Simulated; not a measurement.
**N in [He] 2s2 2p3: an all-electron calculation**

Aim: the levels, the sizes of the orbitals and the parts of the energy of neutral nitrogen.

Program: a radial shooting solver on a logarithmic mesh, Libxc functionals. Level of theory: non-relativistic Kohn-Sham, TPSS, spin-polarised, spherical densities, point nucleus; open shells are filled with parallel spins first. These are calculated values, not measurements, unless marked.

### 1 Starting point

- element: nitrogen (Z = 7)
- charge: 0
- electrons: 7
- configuration: [He] 2s2 2p3

Outer shells as boxes (Hund's rule):

N
```
[He] core
2s [↑↓]
2p [↑ ][↑ ][↑ ]
```

### 2 The calculation

The run's settings:

```text
Z 7
configuration [He] 2s2 2p3
relativity non-relativistic
functional tpss,tpss
spin polarised
nucleus point
```

Started as:

```
python run_ks.py task.json out
```

All runs below come from this command, one after another.

**Question.** What will this run give?

**Answer**, as computed:

| quantity | value |
| --- | --- |
| total energy | -54.61617 hartree |
| exchange-correlation share of it | 12.45 % |
| −T/E | 0.9971 |
| highest occupied level | 2p up, -8.470 eV |
| most extended occupied level | 2p up, <r> = 1.43 bohr |
| radius at density 0.001 e/bohr³ | 3.40 bohr |
| maxima of the radial density | 2 |
| ionisation energy, NIST | 14.534 (exp.) eV |

What this shows: The radial density shows 2 maxima for 2 occupied principal shells. The ratio −T/E is 0.9971; for a non-relativistic Coulomb system it is 1 up to the kinetic part of correlation. Minus the highest eigenvalue, 8.470 eV, is 58 % of the tabulated ionisation energy (14.534 eV); the potential of a semilocal functional falls off too fast, so its top eigenvalue is too shallow. Open shells are spherical and high-spin; term and fine-structure splittings are not resolved.

**Sources of the measured values.**

From NIST: ionisation energy of N 14.5341 eV.

Run time: the run behind this took 5.7 s of wall time on one thread (processor not recorded).
